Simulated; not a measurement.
# KF: candidate structures, part 3 of 3

Which of 2 starting structures gives the lowest energy for KF? Each is relaxed alike.

DFT PBE, scalar-relativistic, plane waves, PAW. The steps go on from the part before.

### 4 Changed: symmetry.detect false, ecutwfc 400 eV

Contents of input.yaml:

```yaml
crystal:
  lattice:
    - [0.0, 2.7103322498, 2.7103322498]
    - [2.7103322498, 0.0, 2.7103322498]
    - [2.7103322498, 2.7103322498, 0.0]
  atoms:
    - { symbol: K, position: [0.0, 0.0, 0.0] }
    - { symbol: F, position: [0.5, 0.5, 0.5] }
  symmetry: { detect: false }
basis:
  ecutwfc: "400 eV"
kpoints:
  mp_grid: { grid: [8, 8, 8] }
hamiltonian:
  xc: pbe
scf:
  occupations: { method: gaussian, width: 0.02 }
output:
  forces: true
  eigenvalues: true
  stress: true
```

Started as:

```console
$ dft run input.yaml --threads 1 --pin off --max-ram 2560MiB --backend cpu --events-out ev --progress --plain --runs-dir out
```

Output:

```text
Warning: basis.ecutwfc = 400 eV is below the records' recommended 420 eV, and the density's cutoff is lower with it unless basis.ecutrho_ratio is high enough to keep the records' density cutoff: compare with a run at a higher cutoff
Warning: RAYON_NUM_THREADS=1 ignored (pool sized by the plan → 1); use --threads N
Engine: dft, aarch64-unknown-linux-gnu
Pseudopotentials: kind: paw
Pseudopotential: K, paw, valence charge 9, recommended cutoff 420 eV (normal), K.paw
Pseudopotential: F, paw, valence charge 7, recommended cutoff 420 eV (normal), F.paw
Functional definition: PBE
  parameter kappa = 0.804
  parameter beta = 0.06672455060314922
  exchange = pbe_x(kappa = kappa, mu = beta*pi^2/3)
  correlation = pbe_c(beta = beta)
Crystal: 2 atoms, lattice volume = 39.820 Å³
Basis set: ecut = 400 eV, 725 PW (Γ), exchange–correlation on 54×54×54 points (8 copies of the dense FFT grid, shifted against one another)
Bands: 12, of which v1, the nominal top of the filled ones, is band 8 counted from 1 (7 counted from 0)
Symmetry: 1 space group operations
k-points: 260 of 512 (time reversal used)
Non-local potential: K, projectors of the file, l = 0: 3, l = 1: 2, l = 2: 2
Non-local potential: F, projectors of the file, l = 0: 2, l = 1: 2, l = 2: 1
PAW form: soft (Blöchl's): semilocal exchange-correlation on the pseudo side does not see the compensation charge
PAW one-centre angular grid: K, 110 points (default); XC on 64 Gauss nodes
PAW one-centre angular grid: F, 110 points (default); XC on 64 Gauss nodes
Initial density: superposition of atomic densities (neutral atoms: chi_scale 0, normalization atom), corrected by the library's trained network
Initial wavefunctions: pseudopotential atomic-orbital guess
Functional: x = pbe(κ = 0.804, μ = 0.2195149727645171), c = pbe(β = 0.06672455060314922)
SCF iter   1: F=—  HF=-2348.794059 eV  |F-HF|=—  |Δ(HF+E_count)|=         —  Δρ=7.22e-4  dr2=5.71e-5  ethr=1.77e-3  ⟨swp⟩=6.2  Hψ=20778  notcnv=0
preconditioner: auto → none  [insulator: Δε(μ)=5.959 eV  Ē_g=17.449 eV  σ=0.020 eV  W_gap=1.00  n_scr=14 (ndim 8)  ℏωp=22.0 eV  f_vac=0.141  D(μ)=0.00/eV (n_scr^D=0)  ε∞_Penn≈2.6]
SCF iter   2: F=—  HF=-2348.794048 eV  |F-HF|=—  |Δ(HF+E_count)|=   1.05e-5  Δρ=9.08e-4  dr2=1.99e-4  ethr=3.57e-7  ⟨swp⟩=2.1  Hψ=7905  notcnv=0
SCF iter   3: F=—  HF=-2348.794025 eV  |F-HF|=—  |Δ(HF+E_count)|=   2.34e-5  Δρ=3.05e-4  dr2=1.46e-5  ethr=3.57e-7  ⟨swp⟩=2.0  Hψ=4940  notcnv=0
SCF iter   4: F=—  HF=-2348.794070 eV  |F-HF|=—  |Δ(HF+E_count)|=   4.50e-5  Δρ=1.71e-4  dr2=8.42e-6  ethr=9.10e-8  ⟨swp⟩=2.0  Hψ=5470  notcnv=0
SCF iter   5: F=—  HF=-2348.794069 eV  |F-HF|=—  |Δ(HF+E_count)|=   7.00e-7  Δρ=9.56e-5  dr2=2.73e-6  ethr=5.26e-8  ⟨swp⟩=1.0  Hψ=3120  notcnv=0
SCF iter   6: F=—  HF=-2348.794069 eV  |F-HF|=—  |Δ(HF+E_count)|=   4.61e-7  Δρ=4.54e-5  dr2=6.37e-7  ethr=1.70e-8  ⟨swp⟩=1.3  Hψ=3291  notcnv=0
SCF iter   7: F=-2348.794068 eV  HF=-2348.794068 eV  |F-HF|=4.84e-8  |Δ(HF+E_count)|=   1.42e-7  Δρ=1.33e-5  dr2=5.62e-8  ethr=6.25e-10  ⟨swp⟩=2.7  Hψ=10294  notcnv=0
SCF 1 converged in 7 iterations: F = -2348.794068 eV  dr2 = 5.62e-8
SCF converged after 7 iterations
Free energy (F): -2348.794068 eV
Harris-Foulkes:  -2348.794068 eV  (|F-HF|=4.84e-8)
Internal energy: -2348.794068 eV  (E = F + TS)
E sigma→0 (E₀):  -2348.794068 eV
Fermi energy:    4.152265 eV
--- Per-component energies (eV) ---
  E_band       = -130.703556
  E_kinetic    = 462.019426
  E_local      = -1133.159252  (includes V_loc(G=0)·N_el)
  E_nonlocal   = 85.672247
  E_hartree    = 409.131766
  E_xc         = -216.366794
  E_vxc        = -268.937521  (∫ρ·V_xc dr)
  E_paw        = -982.060398  (= ΣΔE_a)
  E_vpaw       = -94.557509  (= ΣTr[D̂ρ^β])
  E_aug_tail   = 0.002024  (compensation charges beyond the density's cutoff)
  E_ewald      = -974.033088
  E_smearing   = -0.000000  (= −TS)
  E_closure    = -0.000000  (closes the sum)
  Σ components = -2348.794068   (vs F -2348.794068, Δ=0.00e0)
--- Forces (eV/Å), atoms counted from 1 ---
  atom   1  K      0.00000047     0.00000005    -0.00000106
  atom   2  F      0.00000037     0.00000096    -0.00000095
  max |Σ_I F_I| component: 2.01e-6 eV/Å
--- Stress (GPa, compression-positive) ---
       -0.000115      -0.000010       0.000008
       -0.000010      -0.000098      -0.000007
        0.000008      -0.000007      -0.000130
  P = ⅓ Tr σ = -0.0001 GPa (-0.001 kbar)
--- Band table (eV; the first three rows and the last of 260) ---
  k-point 0: bands = ["-25.0735", "-17.4616", "-8.3532", "-8.3532", "-8.3532", "1.1710", "1.1710", "1.1710", "7.1334", "11.7249", "11.7249", "11.7249"]
  k-point 1: bands = ["-25.0623", "-17.4714", "-8.3904", "-8.3582", "-8.3582", "1.0409", "1.1238", "1.1238", "7.5499", "11.4818", "11.9213", "11.9214"]
  k-point 2: bands = ["-25.0351", "-17.4951", "-8.4796", "-8.3704", "-8.3704", "0.7618", "1.0118", "1.0118", "8.5980", "11.1289", "12.4031", "12.4031"]
  k-point 259: bands = ["-24.9963", "-17.5292", "-8.6037", "-8.3873", "-8.3873", "0.4283", "0.8583", "0.8583", "10.0680", "11.4648", "13.0039", "13.0039"]
```

Run time: 12 s. Hardware: 1 thread of Arm Neoverse V1, shared host; peak memory 0.4 GiB.

| run | ending | energy change | pressure (GPa) | gap (eV) | force (eV/Å) | cycles | time |
| --- | --- | --- | --- | --- | --- | --- | --- |
| step 3 | converged | 0 | 0.0 | 5.96 | 0.00 | - | 9.2 s |
| variant | converged | +4.5 meV/atom | 0.0 | 5.96 | 0.00 | 7 | 12 s |

Changing the use of symmetry and cutoff moves the energy by +4.5 meV/atom. The lower cutoff gives the higher energy: the smaller basis describes the state less well. The log warns that the cutoff is under what these potentials recommend, so the shift is basis error. The variant is not converged in its settings.

### 5 Second relaxation (candidate A)

Contents of input.yaml:

```yaml
crystal:
  lattice:
    - [0.0, 2.7103322498, 2.7103322498]
    - [2.7103322498, 0.0, 2.7103322498]
    - [2.7103322498, 2.7103322498, 0.0]
  atoms:
    - { symbol: K, position: [0.0, 0.0, 0.0] }
    - { symbol: F, position: [0.5, 0.5, 0.5] }
basis:
  ecutwfc: 420
kpoints:
  mp_grid: { grid: [8, 8, 8] }
hamiltonian:
  xc: pbe
scf:
  occupations: { method: gaussian, width: 0.02 }
output:
  forces: true
  stress: true
  eigenvalues: true
relax:
  adjacent_minimum: "off"
  f_tol: 0.01
  max_steps: 80
  cell: { stress_tol: 0.05 }
```

Started as:

```console
$ dft run input.yaml --threads 1 --pin off --max-ram 2560MiB --backend cpu --events-out ev --progress --plain --runs-dir out
```

Output, cut to the lines that bear on the results:

```text
Warning: RAYON_NUM_THREADS=1 ignored (pool sized by the plan → 1); use --threads N
[...]
[... 4 set-up lines as earlier in the session ...]
[...]
Crystal: 2 atoms, lattice volume = 39.820 Å³
[...]
--- Relaxed structure (1 steps of the walk, 1 accepted, 1 SCFs on fresh bases) ---
  F+E_penalty+E_count = -2348.80296993 eV   max|allowed force component| = 1.824e-29 eV/Å   (the final SCF, on the basis selected at the relaxed cell)
  cell:  # Å, volume = 39.8197 Å³
    - [0.0, 2.7103322498, 2.7103322498]
    - [2.7103322498, 0.0, 2.7103322498]
    - [2.7103322498, 2.7103322498, 0.0]
  atoms:
    - { symbol: K, position: [0.0, 0.0, 0.0] }
    - { symbol: F, position: [0.5, 0.5, 0.5] }
```

Wall time 2.6 s (1 thread of Arm Neoverse V1, shared host); peak memory 0.28 GiB.

Step by step:

| step | E - E(step 1) (eV/cell) | largest force component (eV/Å) | pressure (GPa) | volume (Å³) |
| --- | --- | --- | --- | --- |
| 1 | 0.0000 | 0.0000 | 0.00 | 39.82 |
| 2 | 0.0000 | 0.0000 | 0.00 | 39.82 |

Step 1 is the start. Step 2 repeats the geometry before it on a plane-wave basis chosen anew for that cell, so its energy need not be comparable with the rows above.

Lengths and angles in the start's conventional setting:

|  | before | after | change |
| --- | --- | --- | --- |
| a (Å) | 5.421 | 5.421 | 0.0 % |
| b (Å) | 5.421 | 5.421 | 0.0 % |
| c (Å) | 5.421 | 5.421 | 0.0 % |
| volume (Å³/atom) | 19.91 | 19.91 | 0.0 % |
| shortest distance (Å) | 2.710 | 2.710 | 0.0 % |
| space group (0.01 Å) | Fm-3m | Fm-3m | same |

The run keeps the 48 symmetry operations of the start, so it could not have lowered the symmetry.

### 6 Candidate B: structure listed in a database for this formula (Pm-3m, No. 221)

Symmetry: Pm-3m, No. 221, cubic system. Conventional cell: a = 3.259 Å, b = 3.259 Å, c = 3.259 Å, α = 90.00°, β = 90.00°, γ = 90.00°. K (site symmetry m-3m) is surrounded by 8 F at 2.82 Å. F (site symmetry m-3m) has 8 K at 2.82 Å as nearest neighbours.

```
K F
1.0
     3.25895    0.00000    0.00000
     0.00000    3.25895    0.00000
     0.00000    0.00000    3.25895
K F
1 1
Direct
  0.00000 0.00000 0.00000
  0.50000 0.50000 0.50000
```

### 7 Quick check of gap, pressure and forces (candidate B)

Contents of input.yaml:

```yaml
crystal:
  lattice:
    - [3.258955, 0.0, 0.0]
    - [0.0, 3.258955, 0.0]
    - [0.0, 0.0, 3.258955]
  atoms:
    - { symbol: K, position: [0.0, 0.0, 0.0] }
    - { symbol: F, position: [0.5, 0.5, 0.5] }
basis:
  ecutwfc: 420
kpoints:
  mp_grid: { grid: [6, 6, 6] }
hamiltonian:
  xc: pbe
scf:
  occupations: { method: gaussian, width: 0.1 }
  lower_state_search: "off"
output:
  forces: true
  stress: true
  eigenvalues: true
```

Started as:

```console
$ dft run input.yaml --threads 1 --pin off --max-ram 2560MiB --backend cpu --events-out ev --progress --plain --runs-dir out
```

Output, cut to the lines that bear on the results:

```text
Warning: RAYON_NUM_THREADS=1 ignored (pool sized by the plan → 1); use --threads N
[...]
[... 4 set-up lines as earlier in the session ...]
[...]
Crystal: 2 atoms, lattice volume = 34.613 Å³
[...]
  atom   1  K      0.00000000    -0.00000000     0.00000000
  atom   2  F      0.00000000    -0.00000000     0.00000000
[...]
--- Stress (GPa, compression-positive) ---
       -0.003555      -0.000000       0.000000
        0.000000      -0.003555       0.000000
        0.000000       0.000000      -0.003555
  P = ⅓ Tr σ = -0.0036 GPa (-0.036 kbar)
--- Band table (eV; the first three rows and the last of 20) ---
  k-point 0: bands = ["-24.3398", "-16.2287", "-7.3716", "-7.3716", "-7.3716", "2.6162", "2.6162", "2.6162", "8.9404", "10.9670", "10.9670", "16.3006"]
[...]
```

Wall time 0.77 s (1 thread of Arm Neoverse V1, shared host); peak memory 0.25 GiB.

From the probe: pressure 0.0 GPa, largest force 0.00 eV/Å, gap on this mesh 6.27 eV. By this gap the next run takes a mesh of 8×8×8 and a smearing of 0.02 eV.

### 8 The relaxation (candidate B)

Contents of input.yaml:

```yaml
crystal:
  lattice:
    - [3.258955, 0.0, 0.0]
    - [0.0, 3.258955, 0.0]
    - [0.0, 0.0, 3.258955]
  atoms:
    - { symbol: K, position: [0.0, 0.0, 0.0] }
    - { symbol: F, position: [0.5, 0.5, 0.5] }
basis:
  ecutwfc: 420
kpoints:
  mp_grid: { grid: [8, 8, 8] }
hamiltonian:
  xc: pbe
scf:
  occupations: { method: gaussian, width: 0.02 }
output:
  forces: true
  stress: true
  eigenvalues: true
relax:
  adjacent_minimum: "off"
  f_tol: 0.01
  max_steps: 80
  cell: { stress_tol: 0.05 }
```

Started as:

```console
$ dft run input.yaml --threads 1 --pin off --max-ram 2560MiB --backend cpu --events-out ev --progress --plain --runs-dir out
```

Output, cut to the lines that bear on the results:

```text
Warning: RAYON_NUM_THREADS=1 ignored (pool sized by the plan → 1); use --threads N
[...]
[... 4 set-up lines as earlier in the session ...]
[...]
Crystal: 2 atoms, lattice volume = 34.613 Å³
[...]
--- Relaxed structure (1 steps of the walk, 1 accepted, 1 SCFs on fresh bases) ---
  F+E_penalty+E_count = -2348.59709183 eV   max|allowed force component| = 8.546e-30 eV/Å   (the final SCF, on the basis selected at the relaxed cell)
  cell:  # Å, volume = 34.6127 Å³
    - [3.258955, 0.0, 0.0]
    - [0.0, 3.258955, 0.0]
    - [0.0, 0.0, 3.258955]
  atoms:
    - { symbol: K, position: [0.0, 0.0, 0.0] }
    - { symbol: F, position: [0.5000000000000001, 0.5000000000000001, 0.5000000000000001] }
```

Run time: 2.7 s. Hardware: 1 thread of Arm Neoverse V1, shared host; peak memory 0.28 GiB.

Relaxation path:

```
step  E - E(step 1) (eV/cell)  largest force component (eV/Å)  pressure (GPa)  volume (Å³)
   1                   0.0000                          0.0000            0.00        34.61
   2                   0.0000                          0.0000            0.00        34.61
```

Step 1 is the start. Step 2 repeats the geometry before it on a plane-wave basis chosen anew for that cell, so its energy need not be comparable with the rows above.

|  | before | after | change |
| --- | --- | --- | --- |
| a (Å) | 3.259 | 3.259 | 0.0 % |
| b (Å) | 3.259 | 3.259 | 0.0 % |
| c (Å) | 3.259 | 3.259 | 0.0 % |
| volume (Å³/atom) | 17.31 | 17.31 | 0.0 % |
| shortest distance (Å) | 2.822 | 2.822 | 0.0 % |
| space group (0.01 Å) | Pm-3m | Pm-3m | same |

Forces and stress were held to the start's 48 operations: a distortion of lower symmetry was not tested.

### 9 Changing settings: xc revpbe, dispersion d3bj, accuracy low, ecutwfc left out

Contents of input.yaml:

```yaml
crystal:
  lattice:
    - [3.258955, 0.0, 0.0]
    - [0.0, 3.258955, 0.0]
    - [0.0, 0.0, 3.258955]
  atoms:
    - { symbol: K, position: [0.0, 0.0, 0.0] }
    - { symbol: F, position: [0.5, 0.5, 0.5] }
kpoints:
  mp_grid: { grid: [8, 8, 8] }
hamiltonian:
  xc: revpbe
  dispersion: d3bj
scf:
  occupations: { method: gaussian, width: 0.02 }
output:
  forces: true
  eigenvalues: true
  stress: true
accuracy: low
```

Started as:

```console
$ dft run input.yaml --threads 1 --pin off --max-ram 2560MiB --backend cpu --events-out ev --progress --plain --runs-dir out
```

Output, cut to the lines that bear on the results:

```text
Warning: RAYON_NUM_THREADS=1 ignored (pool sized by the plan → 1); use --threads N
[...]
[... 3 set-up lines as earlier in the session ...]
Functional definition: revPBE
[...]
Crystal: 2 atoms, lattice volume = 34.613 Å³
[...]
  atom   1  K     -0.00000000     0.00000000     0.00000000
  atom   2  F      0.00000000    -0.00000000     0.00000000
[...]
--- Stress (GPa, compression-positive) ---
       -0.270788       0.000000       0.000000
        0.000000      -0.270788       0.000000
        0.000000       0.000000      -0.270788
  P = ⅓ Tr σ = -0.2708 GPa (-2.708 kbar)
--- Band table (eV; the first three rows and the last of 35) ---
  k-point 0: bands = ["-24.3027", "-16.1369", "-7.3067", "-7.3067", "-7.3067", "2.7965", "2.7965", "2.7965", "9.3706", "11.2769", "11.2769", "16.4422"]
[...]
```

It took 1.1 s on 1 thread of Arm Neoverse V1, shared host; peak memory 0.26 GiB.

| run | ending | energy change | pressure (GPa) | gap (eV) | force (eV/Å) | cycles | time |
| --- | --- | --- | --- | --- | --- | --- | --- |
| step 8 | converged | - | 0.0 | 6.27 | 0.00 | - | 2.7 s |
| variant | converged | not comparable | -0.3 | 6.52 | 0.00 | 6 | 1.1 s |

After a change of functional the difference of the totals has no physical meaning; the gap on the mesh goes from 6.27 to 6.52 eV. The dispersion term changed too.

### 10 What came out

The summary covers parts 1 to 3.

Formation energies count from the elements, computed with the same settings in runs not shown here.

| candidate | start | space group at the end | atoms | volume (Å³/atom) | energy above the lowest (meV/atom) | gap on the mesh (eV) | formation energy (eV/atom) |
| --- | --- | --- | --- | --- | --- | --- | --- |
| A | structure listed in a database for this formula (Fm-3m, No. 225) | Fm-3m | 2 | 19.91 | 0.0 | 5.96 | -2.713 |
| B | structure listed in a database for this formula (Pm-3m, No. 221) | Pm-3m | 2 | 17.31 | 102.9 | 6.27 | -2.610 |

In words: The lowest is A, in Fm-3m; B follows 103 meV/atom higher. Other structures, not tried here, may lie lower. With -2.71 eV/atom the lowest lies under the elements, which doesn't yet make it stable against other compounds of them.

The gaps are Kohn-Sham values of a semilocal functional, not quasiparticle or optical gaps. Such gaps usually fall short of the measured ones.
